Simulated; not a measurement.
# Ba: single points about a listed cell, part 2 of 2

How do energy, forces, pressure and gap of Ba change under further strains and shifts, swapped elements, distortions that keep the symmetry? Each case is one self-consistent run.

DFT PBE, scalar-relativistic, plane waves, PAW. Earlier steps stand in the parts before.

## (8) Substitution of an element, cell strained: Ba → Mg

input.yaml

```yaml
crystal:
  lattice:
    - [3.1189615972, 0.0, 0.0]
    - [0.0, 3.1189615972, 0.0]
    - [0.0, 0.0, 3.0691162317]
  atoms:
    - { symbol: Mg, position: [0.5, 0.5, 0.5] }
basis:
  ecutwfc: 420
kpoints:
  mp_grid: { grid: [14, 14, 14] }
hamiltonian:
  xc: pbe
scf:
  occupations: { method: gaussian, width: 0.1 }
output:
  forces: true
  stress: true
  eigenvalues: true
  populations: true
```

The run is started by

```console
$ dft run input.yaml --threads 1 --pin off --max-ram 1331MiB --backend cpu --events-out ev --progress --plain --runs-dir out
```

Standard output, cut to the lines that bear on the results:

```text
Warning: RAYON_NUM_THREADS=1 ignored (pool sized by the plan → 1); use --threads N
[...]
Pseudopotentials: kind: paw
Pseudopotential: Mg, paw, valence charge 10, recommended cutoff 420 eV (normal), Mg.paw
Functional definition: PBE
[...]
Crystal: 1 atoms, lattice volume = 29.856 Å³
Basis set: ecut = 420 eV, 603 PW (Γ), exchange–correlation on 48×48×48 points (8 copies of the dense FFT grid, shifted against one another)
Bands: 9, of which v1, the nominal top of the filled ones, is band 5 counted from 1 (4 counted from 0)
Symmetry: 16 space group operations
Space group: P4/mmm (ITA 123), of the structure as read, at distance tolerance 3.1e-5 Å
k-points: 288 of 2744
[...]
SCF iter   1: F=—  HF=-1923.412692 eV  |F-HF|=—  |Δ(HF+E_count)|=         —  Δρ=5.89e-4  dr2=1.43e-4  ethr=1.77e-3  ⟨swp⟩=5.8  Hψ=18511  notcnv=0
[...]
SCF iter   6: F=-1923.412759 eV  HF=-1923.412759 eV  |F-HF|=1.38e-9  |Δ(HF+E_count)|=   8.78e-9  Δρ=2.39e-6  dr2=7.26e-10  ethr=1.58e-10  ⟨swp⟩=2.5  Hψ=9847  notcnv=0
[...]
SCF converged after 6 iterations
Free energy (F): -1923.412759 eV
[...]
E sigma→0 (E₀):  -1923.411468 eV
Entropy (-TS):   -0.002583 eV (-2.583 meV/atom)
Fermi energy:    3.645186 eV
[...]
--- Forces (eV/Å), atoms counted from 1 ---
  atom   1  Mg     0.00000000    -0.00000000    -0.00000000
[...]
--- Stress (GPa, compression-positive) ---
       -1.748160      -0.000000      -0.000000
       -0.000000      -1.748160      -0.000000
       -0.000000      -0.000000      -0.938100
  P = ⅓ Tr σ = -1.4781 GPa (-14.781 kbar)
--- Band table (eV; the first three rows and the last of 288) ---
  k-point 0: bands = ["-72.6514", "-39.3976", "-39.3976", "-39.3945", "-2.2102", "11.3819", "11.5879", "12.4261", "12.4261"]
[...]
--- Löwdin populations: 1 site ---
  site symbol       q [e]
     0     Mg      9.5350
  spilling = 0.046501 (of n_electrons = 10.000000)
```

Run time: 11 s. Hardware: 1 thread of an x86-64 CPU, shared host; peak memory 0.35 GiB.

Per atom:

```csv
atom,Löwdin electrons
Mg1,9.54
```

The Löwdin counts miss 0.46 of the 10 electrons, which the atomic orbitals do not span, so they are no charges.

## (9) Substitution of an element, cell strained: Ba → Ca, first probe

The change: Ca takes all sites of Ba, and lengths are scaled by 0.891 as a first guess of the size; strain xx, yy, zz, yz, xz, xy = +4.3, +4.3, +4.3, +0.0, +0.0, +0.0 %.

input.yaml

```yaml
crystal:
  lattice:
    - [3.7163583251, 0.0, 0.0]
    - [0.0, 3.7163583251, 0.0]
    - [0.0, 0.0, 3.3501618589]
  atoms:
    - { symbol: Ca, position: [0.5, 0.5, 0.5] }
basis:
  ecutwfc: 420
kpoints:
  mp_grid: { grid: [6, 6, 6] }
hamiltonian:
  xc: pbe
scf:
  occupations: { method: gaussian, width: 0.1 }
output:
  forces: true
  stress: true
  eigenvalues: true
```

The run is started by

```console
$ dft run input.yaml --threads 1 --pin off --max-ram 1331MiB --backend cpu --events-out ev --progress --plain --runs-dir out
```

Standard output, cut to the lines that bear on the results:

```text
Warning: RAYON_NUM_THREADS=1 ignored (pool sized by the plan → 1); use --threads N
[...]
Pseudopotentials: kind: paw
Pseudopotential: Ca, paw, valence charge 10, recommended cutoff 420 eV (normal), Ca.paw
Functional definition: PBE
[...]
Crystal: 1 atoms, lattice volume = 46.270 Å³
Basis set: ecut = 420 eV, 907 PW (Γ), exchange–correlation on 50×50×48 points (8 copies of the dense FFT grid, shifted against one another)
Bands: 9, of which v1, the nominal top of the filled ones, is band 5 counted from 1 (4 counted from 0)
Symmetry: 16 space group operations
Space group: P4/mmm (ITA 123), of the structure as read, at distance tolerance 3.6e-5 Å
k-points: 40 of 216
[...]
SCF iter   1: F=—  HF=-1816.412150 eV  |F-HF|=—  |Δ(HF+E_count)|=         —  Δρ=2.32e-3  dr2=4.85e-3  ethr=1.77e-3  ⟨swp⟩=5.8  Hψ=2870  notcnv=0
[...]
SCF iter   6: F=-1816.412063 eV  HF=-1816.412063 eV  |F-HF|=2.15e-9  |Δ(HF+E_count)|=   1.43e-8  Δρ=1.93e-6  dr2=3.89e-9  ethr=5.14e-10  ⟨swp⟩=3.1  Hψ=1225  notcnv=0
[...]
SCF converged after 6 iterations
Free energy (F): -1816.412063 eV
[...]
E sigma→0 (E₀):  -1816.408936 eV
Entropy (-TS):   -0.006254 eV (-6.254 meV/atom)
Fermi energy:    4.154290 eV
[...]
--- Forces (eV/Å), atoms counted from 1 ---
  atom   1  Ca     0.00000000     0.00000000     0.00000000
[...]
--- Stress (GPa, compression-positive) ---
       -2.244877       0.000000       0.000000
        0.000000      -2.244877       0.000000
        0.000000       0.000000       3.438724
  P = ⅓ Tr σ = -0.3503 GPa (-3.503 kbar)
--- Band table (eV; the first three rows and the last of 40) ---
  k-point 0: bands = ["-38.1152", "-19.0362", "-19.0362", "-18.9554", "0.5113", "5.0050", "5.0541", "7.8860", "8.2294"]
[...]
```

It took 2.2 s on 1 thread of an x86-64 CPU, shared host; peak memory 0.29 GiB.

## (10) One element swapped, cell strained: Ba → Ca

Changes to input.yaml since step 9:

```diff
@@ -10,3 +10,3 @@
 kpoints:
-  mp_grid: { grid: [6, 6, 6] }
+  mp_grid: { grid: [12, 12, 12] }
 hamiltonian:
```

The run is started by

```console
$ dft run input.yaml --threads 1 --pin off --max-ram 1331MiB --backend cpu --events-out ev --progress --plain --runs-dir out
```

Standard output, cut to the lines that bear on the results:

```text
Warning: RAYON_NUM_THREADS=1 ignored (pool sized by the plan → 1); use --threads N
[...]
Pseudopotentials: kind: paw
Pseudopotential: Ca, paw, valence charge 10, recommended cutoff 420 eV (normal), Ca.paw
Functional definition: PBE
[...]
Crystal: 1 atoms, lattice volume = 46.270 Å³
Basis set: ecut = 420 eV, 907 PW (Γ), exchange–correlation on 50×50×48 points (8 copies of the dense FFT grid, shifted against one another)
Bands: 9, of which v1, the nominal top of the filled ones, is band 5 counted from 1 (4 counted from 0)
Symmetry: 16 space group operations
Space group: P4/mmm (ITA 123), of the structure as read, at distance tolerance 3.6e-5 Å
k-points: 196 of 1728
[...]
SCF iter   1: F=—  HF=-1816.410908 eV  |F-HF|=—  |Δ(HF+E_count)|=         —  Δρ=2.12e-3  dr2=4.05e-3  ethr=1.77e-3  ⟨swp⟩=5.9  Hψ=14387  notcnv=0
[...]
SCF iter   7: F=-1816.410947 eV  HF=-1816.410947 eV  |F-HF|=7.64e-9  |Δ(HF+E_count)|=   7.90e-8  Δρ=3.62e-6  dr2=1.49e-8  ethr=1.00e-9  ⟨swp⟩=4.8  Hψ=7495  notcnv=0
[...]
SCF converged after 7 iterations
Free energy (F): -1816.410947 eV
[...]
E sigma→0 (E₀):  -1816.408094 eV
Entropy (-TS):   -0.005707 eV (-5.707 meV/atom)
Fermi energy:    4.212963 eV
[...]
--- Forces (eV/Å), atoms counted from 1 ---
  atom   1  Ca     0.00000000     0.00000000     0.00000000
[...]
--- Stress (GPa, compression-positive) ---
       -2.126495       0.000000       0.000000
        0.000000      -2.126495       0.000000
        0.000000       0.000000       3.434784
  P = ⅓ Tr σ = -0.2727 GPa (-2.727 kbar)
--- Band table (eV; the first three rows and the last of 196) ---
  k-point 0: bands = ["-38.1116", "-19.0311", "-19.0311", "-18.9547", "0.5107", "5.0056", "5.0553", "7.8919", "8.2317"]
[...]
```

Wall time 7.9 s (1 thread of an x86-64 CPU, shared host); peak memory 0.37 GiB.

## (11) A distortion that keeps the symmetry

The change: strain xx, yy, zz, yz, xz, xy = +6.0, +6.0, -3.0, +0.0, +0.0, +0.0 %.

input.yaml

```yaml
crystal:
  lattice:
    - [4.238429105, 0.0, 0.0]
    - [0.0, 4.238429105, 0.0]
    - [0.0, 0.0, 3.4962911683]
  atoms:
    - { symbol: Ba, position: [0.5, 0.5, 0.5] }
basis:
  ecutwfc: 420
kpoints:
  mp_grid: { grid: [10, 10, 12] }
hamiltonian:
  xc: pbe
scf:
  occupations: { method: gaussian, width: 0.1 }
output:
  forces: true
  stress: true
  eigenvalues: true
```

The run is started by

```console
$ dft run input.yaml --threads 1 --pin off --max-ram 1331MiB --backend cpu --events-out ev --progress --plain --runs-dir out
```

Standard output, cut to the lines that bear on the results:

```text
Warning: RAYON_NUM_THREADS=1 ignored (pool sized by the plan → 1); use --threads N
[...]
Pseudopotentials: kind: paw
Pseudopotential: Ba, paw, valence charge 10, recommended cutoff 420 eV (normal), Ba.paw
Functional definition: PBE
[...]
Crystal: 1 atoms, lattice volume = 62.808 Å³
Basis set: ecut = 420 eV, 1219 PW (Γ), exchange–correlation on 60×60×48 points (8 copies of the dense FFT grid, shifted against one another)
Bands: 9, of which v1, the nominal top of the filled ones, is band 5 counted from 1 (4 counted from 0)
Symmetry: 16 space group operations
Space group: P4/mmm (ITA 123), of the structure as read, at distance tolerance 4.0e-5 Å
k-points: 147 of 1200
[...]
SCF iter   1: F=—  HF=-5949.071658 eV  |F-HF|=—  |Δ(HF+E_count)|=         —  Δρ=1.85e-3  dr2=4.75e-3  ethr=1.77e-3  ⟨swp⟩=7.6  Hψ=12903  notcnv=0
[...]
SCF iter   6: F=-5949.071683 eV  HF=-5949.071683 eV  |F-HF|=2.48e-8  |Δ(HF+E_count)|=   1.60e-7  Δρ=5.91e-6  dr2=3.60e-8  ethr=1.00e-9  ⟨swp⟩=7.3  Hψ=9750  notcnv=0
[...]
SCF converged after 6 iterations
Free energy (F): -5949.071683 eV
[...]
E sigma→0 (E₀):  -5949.068381 eV
Entropy (-TS):   -0.006605 eV (-6.605 meV/atom)
Fermi energy:    5.674666 eV
[...]
--- Forces (eV/Å), atoms counted from 1 ---
  atom   1  Ba     0.00000000     0.00000000     0.00000000
[...]
--- Stress (GPa, compression-positive) ---
       -2.050591       0.000000       0.000000
        0.000000      -2.050591       0.000000
        0.000000       0.000000       4.826077
  P = ⅓ Tr σ = 0.2416 GPa (2.416 kbar)
--- Band table (eV; the first three rows and the last of 147) ---
  k-point 0: bands = ["-23.4693", "-8.4282", "-8.4282", "-7.7973", "3.2666", "5.6558", "5.7655", "9.7137", "10.9860"]
[...]
```

Wall time 10 s (1 thread of an x86-64 CPU, shared host); peak memory 0.39 GiB.

## (12) All points side by side

The summary covers parts 1 to 2.

| step | case | energy (meV/atom) | pressure (GPa) | largest force (eV/Å) | gap on the mesh (eV) |
| --- | --- | --- | --- | --- | --- |
| 2 | a distortion of lower symmetry | +0.0 | -0.2 | 0.00 | 0.00 |
| 5 | a distortion that keeps the symmetry | +162.6 | 0.5 | 0.00 | 0.00 |
| 6 | a distortion that keeps the symmetry | +91.6* | 1.1 | 0.00 | 0.00 |
| 8 | substitution of an element, cell strained: Ba → Mg | n/a | -1.5 | 0.00 | 0.00 |
| 10 | one element swapped, cell strained: Ba → Ca | n/a | -0.3 | 0.00 | 0.00 |
| 11 | a distortion that keeps the symmetry | +154.7* | 0.2 | 0.00 | 0.00 |

Energies are counted from step 2, with the smearing taken to zero; a star marks another k mesh, which can shift energies by itself, so starred rows don't rank against the others. Other atoms or functionals have another zero of energy (n/a). A gap of 0.00 means none on the mesh at this level.

**Reading.** The distorted cells of the listed formula and level show no gap on the mesh.
